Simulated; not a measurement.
# TaTc (Pm-3m): a series of runs, part 2 of 2

## (5) Relaxation of cell and atoms, PBEsol, target pressure 30 GPa, at which the enthalpy is minimised

Contents of input.yaml:

```yaml
crystal:
  lattice:
    - [3.172, 0.0, 0.0]
    - [0.0, 3.172, 0.0]
    - [0.0, 0.0, 3.172]
  atoms:
    - { symbol: Ta, position: [0.0, 0.0, 0.0] }
    - { symbol: Tc, position: [0.5, 0.5, 0.5] }
hamiltonian:
  xc: pbesol
  pseudopotentials: { kind: paw }
kpoints:
  mp_grid: { grid: [8, 8, 8] }
scf:
  occupations: { method: fermi_dirac, width: 0.05 }
output:
  forces: true
  stress: true
  eigenvalues: true
  write_density: true
  write_potential: true
  elf: true
  volumetric_format: npy
relax:
  f_tol: 0.01
  max_steps: 40
  cell: { stress_tol: 0.05, p_target: 30.0 }
```

Potentials or basis: built-in PAW earlier set.

Run with:

```console
$ dft run input.yaml --threads 2 --pin off --max-ram 5632MiB --backend cpu --events-out ev --progress --plain --runs-dir out
```

What it wrote:

```text
Warning: RAYON_NUM_THREADS=2 ignored (pool sized by the plan → 2); use --threads N
Engine: dft, aarch64-unknown-linux-gnu
Pseudopotentials: kind: paw
Pseudopotential: Ta, paw, valence charge 13, recommended cutoff 420 eV (normal), Ta.paw
Pseudopotential: Tc, paw, valence charge 15, recommended cutoff 500 eV (normal), Tc.paw
Functional definition: PBEsol
  exchange = pbesol_x
  correlation = pbesol_c
Crystal: 2 atoms, lattice volume = 31.915 Å³
Basis set: ecut = 500 eV, 799 PW (Γ), exchange–correlation on 48×48×48 points (8 copies of the dense FFT grid, shifted against one another)
Bands: 18, of which v1, the nominal top of the filled ones, is band 14 counted from 1 (13 counted from 0)
Symmetry: 48 space group operations
Space group: Pm-3m (ITA 221), of the structure as read, at distance tolerance 3.2e-5 Å
k-points: 35 of 512
Non-local potential: Ta, projectors of the file, l = 0: 3, l = 1: 2, l = 2: 2, l = 3: 1
Non-local potential: Tc, projectors of the file, l = 0: 3, l = 1: 3, l = 2: 2, l = 3: 2
PAW form: soft (Blöchl's): semilocal exchange-correlation on the pseudo side does not see the compensation charge
PAW frozen core: Ta, regenerated for the run's functional, and the local potential with it (the file was generated under x = pbe(κ = 0.804, μ = 0.2195149727645171), c = pbe(β = 0.06672455060314922))
PAW frozen core: Tc, regenerated for the run's functional, and the local potential with it (the file was generated under x = pbe(κ = 0.804, μ = 0.2195149727645171), c = pbe(β = 0.06672455060314922))
PAW one-centre angular grid: Ta, 590 points (default); XC on 64 Gauss nodes
PAW one-centre angular grid: Tc, 590 points (default); XC on 64 Gauss nodes
Initial density: superposition of atomic densities (chi_scale 0.1, normalization cell, long waves kept (reshape's long-wave potential 0.00 eV rms))
Initial wavefunctions: pseudopotential atomic-orbital guess
Functional: x = pbesol(κ = 0.804, μ = 0.12345679012345678), c = pbesol(β = 0.046)
SCF iter   1: F=—  HF=-15145.517831 eV  |F-HF|=—  |Δ(HF+E_count)|=         —  Δρ=6.82e-2  dr2=1.03e0  ethr=3.10e-3  ⟨swp⟩=5.4  Hψ=2640  notcnv=0
preconditioner: auto → none  [insulator: Δε(μ)=0.179 eV  Ē_g=5.418 eV  σ=0.050 eV  W_gap=0.58  n_scr=6 (ndim 8)  ℏωp=22.8 eV  f_vac=0.000  D(μ)=0.68/eV (n_scr^D=0)  ε∞_Penn≈18.7]
SCF iter   2: F=—  HF=-15145.160077 eV  |F-HF|=—  |Δ(HF+E_count)|=   3.58e-1  Δρ=2.50e-2  dr2=7.52e-2  ethr=3.10e-3  ⟨swp⟩=2.5  Hψ=1361  notcnv=0
SCF iter   3: F=—  HF=-15145.146674 eV  |F-HF|=—  |Δ(HF+E_count)|=   1.34e-2  Δρ=6.42e-3  dr2=3.84e-3  ethr=2.69e-4  ⟨swp⟩=2.1  Hψ=962  notcnv=0
SCF iter   4: F=—  HF=-15145.146611 eV  |F-HF|=—  |Δ(HF+E_count)|=   6.32e-5  Δρ=2.20e-4  dr2=8.07e-6  ethr=1.37e-5  ⟨swp⟩=1.0  Hψ=639  notcnv=0
SCF iter   5: F=—  HF=-15145.146609 eV  |F-HF|=—  |Δ(HF+E_count)|=   1.77e-6  Δρ=4.77e-5  dr2=4.33e-7  ethr=2.88e-8  ⟨swp⟩=2.4  Hψ=1119  notcnv=0
SCF iter   6: F=-15145.146609 eV  HF=-15145.146609 eV  |F-HF|=4.68e-9  |Δ(HF+E_count)|=   8.41e-8  Δρ=8.06e-6  dr2=7.74e-9  ethr=3.57e-10  ⟨swp⟩=8.9  Hψ=3870  notcnv=0
SCF 1 converged in 6 iterations: F = -15145.146609 eV  dr2 = 7.74e-9
relax step   1: F+E_penalty+E_count = -15145.14660932 eV  Δ(F+E_penalty+E_count) = +0.000e0 eV  max|allowed force component| = 2.097e-29 eV/Å  Δτ_max = 0.0000 Å  P = -4.698 GPa  Ω = 31.915 Å³  (6 SCF iters, dr2 threshold 1.00e-7 eV, accepted)
Crystal: 2 atoms, lattice volume = 27.472 Å³
Basis set: ecut = 500 eV, 739 PW (Γ), exchange–correlation on 48×48×48 points (8 copies of the dense FFT grid, shifted against one another)
Initial density: handed on by an earlier stage of this run
Initial wavefunctions: those handed on with the density
iter 1 solved again at ethr=1.56e-4 eV; its pass at ethr=3.10e-3 eV (dr2=4.37e-2 eV) is discarded
SCF iter   1: F=—  HF=-15144.643113 eV  |F-HF|=—  |Δ(HF+E_count)|=         —  Δρ=1.06e-2  dr2=4.31e-2  ethr=1.56e-4  ⟨swp⟩=1.0  Hψ=3740  notcnv=0
preconditioner: auto → none  [insulator: Δε(μ)=0.136 eV  Ē_g=6.041 eV  σ=0.050 eV  W_gap=0.59  n_scr=6 (ndim 8)  ℏωp=24.5 eV  f_vac=0.000  D(μ)=0.43/eV (n_scr^D=0)  ε∞_Penn≈17.5]
SCF iter   2: F=—  HF=-15144.639666 eV  |F-HF|=—  |Δ(HF+E_count)|=   3.45e-3  Δρ=3.91e-3  dr2=4.31e-3  ethr=1.54e-4  ⟨swp⟩=2.0  Hψ=845  notcnv=0
SCF iter   3: F=—  HF=-15144.639886 eV  |F-HF|=—  |Δ(HF+E_count)|=   2.20e-4  Δρ=6.58e-4  dr2=3.98e-5  ethr=1.54e-5  ⟨swp⟩=2.1  Hψ=728  notcnv=0
SCF iter   4: F=—  HF=-15144.639931 eV  |F-HF|=—  |Δ(HF+E_count)|=   4.44e-5  Δρ=4.27e-5  dr2=3.43e-7  ethr=1.42e-7  ⟨swp⟩=2.2  Hψ=931  notcnv=0
[... 55 lines left out ...]
SCF iter   5: F=-15144.917906 eV  HF=-15144.917906 eV  |F-HF|=0.00e0  |Δ(HF+E_count)|=  5.46e-12  Δρ=3.38e-8  dr2=2.40e-13  ethr=1.00e-12  ⟨swp⟩=1.0  Hψ=630  notcnv=0
iter 6 did not close the SCF: its close was put off for the readings that it lacked (scf_convergence_deferred on its scf_iter line)
SCF iter   6: F=-15144.917906 eV  HF=-15144.917906 eV  |F-HF|=0.00e0  |Δ(HF+E_count)|=  5.46e-12  Δρ=7.08e-9  dr2=4.41e-15  ethr=1.00e-12  ⟨swp⟩=1.0  Hψ=630  notcnv=0
iter 7 did not close the SCF: its close was put off for the readings that it lacked (scf_convergence_deferred on its scf_iter line)
SCF iter   7: F=-15144.917906 eV  HF=-15144.917906 eV  |F-HF|=3.64e-12  |Δ(HF+E_count)|=  3.64e-12  Δρ=3.06e-9  dr2=1.64e-15  ethr=1.00e-12  ⟨swp⟩=1.0  Hψ=630  notcnv=0
SCF iter   8: F=-15144.917906 eV  HF=-15144.917906 eV  |F-HF|=1.82e-12  |Δ(HF+E_count)|=    0.00e0  Δρ=4.51e-10  dr2=3.30e-17  ethr=1.00e-12  ⟨swp⟩=2.4  Hψ=1698  notcnv=0
SCF 6 converged in 8 iterations: F = -15144.917906 eV  dr2 = 3.30e-17
relax step   6: F+E_penalty+E_count = -15144.91790640 eV  Δ(F+E_penalty+E_count) = +1.678e-4 eV  max|allowed force component| = 5.193e-30 eV/Å  Δτ_max = 0.0000 Å  P = +29.993 GPa  Ω = 28.630 Å³  stress off target by 7.02e-3 GPa  SCF on the basis re-selected at this cell (its energy is not comparable with the rows above)  (8 SCF iters)
basis re-selected at this cell: Δ(F+E_penalty+E_count) = +1.678e-4 eV, ΔP = -0.005 GPa vs the last step (what re-selecting the basis moved, of the pressure what is left beyond the Pulay correction that the steps carried, after the strain that the cell walked since its last selection, with what the two solves' SCF thresholds leave and, on support functions, any second-order correction that the steps lacked; it is no measure of the basis error at this ecutwfc). This SCF's stress stands 7.02e-3 GPa from its target on what of the cell is left free (relax.cell.stress_tol is 5.00e-2 GPa) and its largest allowed force component is 5.19e-30 eV/Å (relax.f_tol is 1.00e-2 eV/Å): within both
SCF converged after 8 iterations
Free energy (F): -15144.917906 eV
Harris-Foulkes:  -15144.917906 eV  (|F-HF|=1.82e-12)
Internal energy: -15144.912171 eV  (E = F + TS)
E sigma→0 (E₀):  -15144.915039 eV
Entropy (-TS):   -0.005735 eV (-2.868 meV/atom)
Fermi energy:    23.700511 eV
--- Per-component energies (eV) ---
  E_band       = -82.913674
  E_kinetic    = 999.881723
  E_local      = -1617.881988  (includes V_loc(G=0)·N_el)
  E_nonlocal   = 307.004530
  E_hartree    = 484.679923
  E_xc         = -459.005681
  E_vxc        = -503.263220  (∫ρ·V_xc dr)
  E_paw        = -11492.999310  (= ΣΔE_a)
  E_vpaw       = -238.014626  (= ΣTr[D̂ρ^β])
  E_aug_tail   = 0.000060  (compensation charges beyond the density's cutoff)
  E_ewald      = -3367.031919
  E_core_change = 0.440491  (= ΣΔE_core)
  E_smearing   = -0.005735  (= −TS)
  E_closure    = -0.000000  (closes the sum)
  Σ components = -15144.917906   (vs F -15144.917906, Δ=0.00e0)
--- Forces (eV/Å), atoms counted from 1 ---
  atom   1  Ta    -0.00000000    -0.00000000    -0.00000000
  atom   2  Tc    -0.00000000     0.00000000    -0.00000000
  max |Σ_I F_I| component: 1.06e-29 eV/Å
--- Stress (GPa, compression-positive) ---
       29.992977       0.000000       0.000000
        0.000000      29.992977      -0.000000
        0.000000      -0.000000      29.992977
  P = ⅓ Tr σ = 29.9930 GPa (299.930 kbar)
--- Band table (eV; the first three rows and the last of 35) ---
  k-point 0: bands = ["-44.0204", "-42.8321", "-15.0023", "-15.0023", "-15.0023", "-10.3112", "-10.3112", "-10.3112", "15.0133", "17.5050", "17.5050", "22.2087", "22.2087", "22.2087", "25.9937", "25.9937", "29.5210", "29.5210"]
  k-point 1: bands = ["-44.0108", "-42.8364", "-15.0301", "-14.9907", "-14.9907", "-10.3962", "-10.3203", "-10.3203", "15.4174", "17.7103", "17.8548", "22.1744", "22.1744", "22.3649", "25.4207", "26.1926", "28.1959", "28.1959"]
  k-point 2: bands = ["-43.9871", "-42.8473", "-15.0961", "-14.9624", "-14.9624", "-10.5977", "-10.3426", "-10.3426", "16.5149", "18.3158", "18.7277", "22.1503", "22.1503", "22.8044", "24.0406", "26.2994", "26.2994", "26.6577"]
  k-point 34: bands = ["-43.9059", "-42.8227", "-15.1485", "-15.1485", "-15.1485", "-10.7926", "-10.7926", "-10.7926", "20.6414", "20.6414", "20.6414", "21.1776", "21.1776", "21.1776", "25.2905", "25.2905", "29.2383", "29.2383"]
--- Relaxed structure (5 steps of the walk, 5 accepted, 1 SCFs on fresh bases) ---
  F+E_penalty+E_count = -15144.91790640 eV   max|allowed force component| = 5.193e-30 eV/Å   (the final SCF, on the basis selected at the relaxed cell)
  cell:  # Å, volume = 28.6302 Å³
    - [3.059201202342856, 9.283584185054096e-34, 3.209883240645393e-35]
    - [1.1209514129441334e-33, 3.059201202342856, -1.6049416203226965e-35]
    - [-1.283953296258157e-34, -3.209883240645393e-35, 3.059201202342856]
  atoms:
    - { symbol: Ta, position: [1.2992659951407462e-37, 3.952902398701083e-37, 1.4380575153081167e-48] }
    - { symbol: Tc, position: [0.5, 0.5, 0.5] }
```

rho_z.tsv:

```text
# z_ang	rho[e/angstrom^3]
# format = dft-planar-average/11
# lattice	3.059201202	0.000000000	0.000000000
# lattice	0.000000000	3.059201202	-0.000000000
# lattice	-0.000000000	-0.000000000	3.059201202
# sites	2
# site	73	0.000000000	0.000000000	0.000000000
# site	43	1.529600601	1.529600601	1.529600601
0.000000	1.075040e0
0.127467	1.063236e0
0.254933	1.017104e0
0.382400	9.227791e-1
0.509867	7.940987e-1
0.637334	6.787320e-1
[... 16 lines left out ...]
2.804268	1.017104e0
2.931734	1.063236e0
```

Wall time 5 s (2 threads of Arm Neoverse V2, shared host); peak memory 0.32 GiB.

Results:

```yaml
Free_energy: -15144.9179 eV
Relaxed_volume: 14.32 Å³/atom
Relaxed_cell: a = 3.059 Å, b = 3.059 Å, c = 3.059 Å, α = 90.00°, β = 90.00°, γ = 90.00°
Space_group_after_relaxing_to_0.05_Å: Pm-3m (No. 221)
Energy_change_on_relaxing_the_enthalpy_is_what_falls: +114.4 meV/atom
Ionic_steps: 6
Pressure_after_relaxing: 30.0 GPa
Band_gap_on_the_k_mesh: none (metal or under the smearing width)
```

The path:
```tsv
step	energy change (eV)	largest force (eV/Å)	volume (Å³)
1	0.0000	0.0000	31.92
2	0.5067	0.0000	27.47
3	0.1944	0.0000	28.82
4	0.2263	0.0000	28.64
5	0.2285	0.0000	28.63
6	0.2287	0.0000	28.63
```

Final structure:
```
Ta Tc
1.0
     3.05920    0.00000    0.00000
     0.00000    3.05920    0.00000
     0.00000    0.00000    3.05920
Ta Tc
1 1
Direct
  0.00000 0.00000 0.00000
  0.50000 0.50000 0.50000
```

Caveat: the plane-wave basis is chosen anew once the cell has moved, so the energies of steps on either side of that aren't comparable; the PAW data sets come from PBE, with cores solved anew for the run's functional, which leaves a small shift of forces and pressure.

## (6) The runs side by side

| cell | target pressure (GPa) | gap on the mesh (eV) | pressure (GPa) |
| --- | --- | --- | --- |
| relaxed to 5 GPa | 5 | none | 5.0 |
| relaxed to 10 GPa | 10 | none | 10.0 |
| relaxed to 20 GPa | 20 | none | 20.0 |
| relaxed to 30 GPa | 30 | none | 30.0 |

Alike in all rows: task relaxation of cell and atoms; level PBEsol; potentials or basis built-in PAW earlier set; no spin polarisation; k mesh 8 × 8 × 8; cutoff (eV) 500; smearing fermi-dirac 0.05 eV.

Caveats: the plane-wave basis is chosen anew once the cell has moved, so the energies of steps on either side of that aren't comparable; the PAW data sets come from PBE, with cores solved anew for the run's functional, which leaves a small shift of forces and pressure.

Total energies depend on the potentials used, so only differences within one code and one set of settings carry meaning.
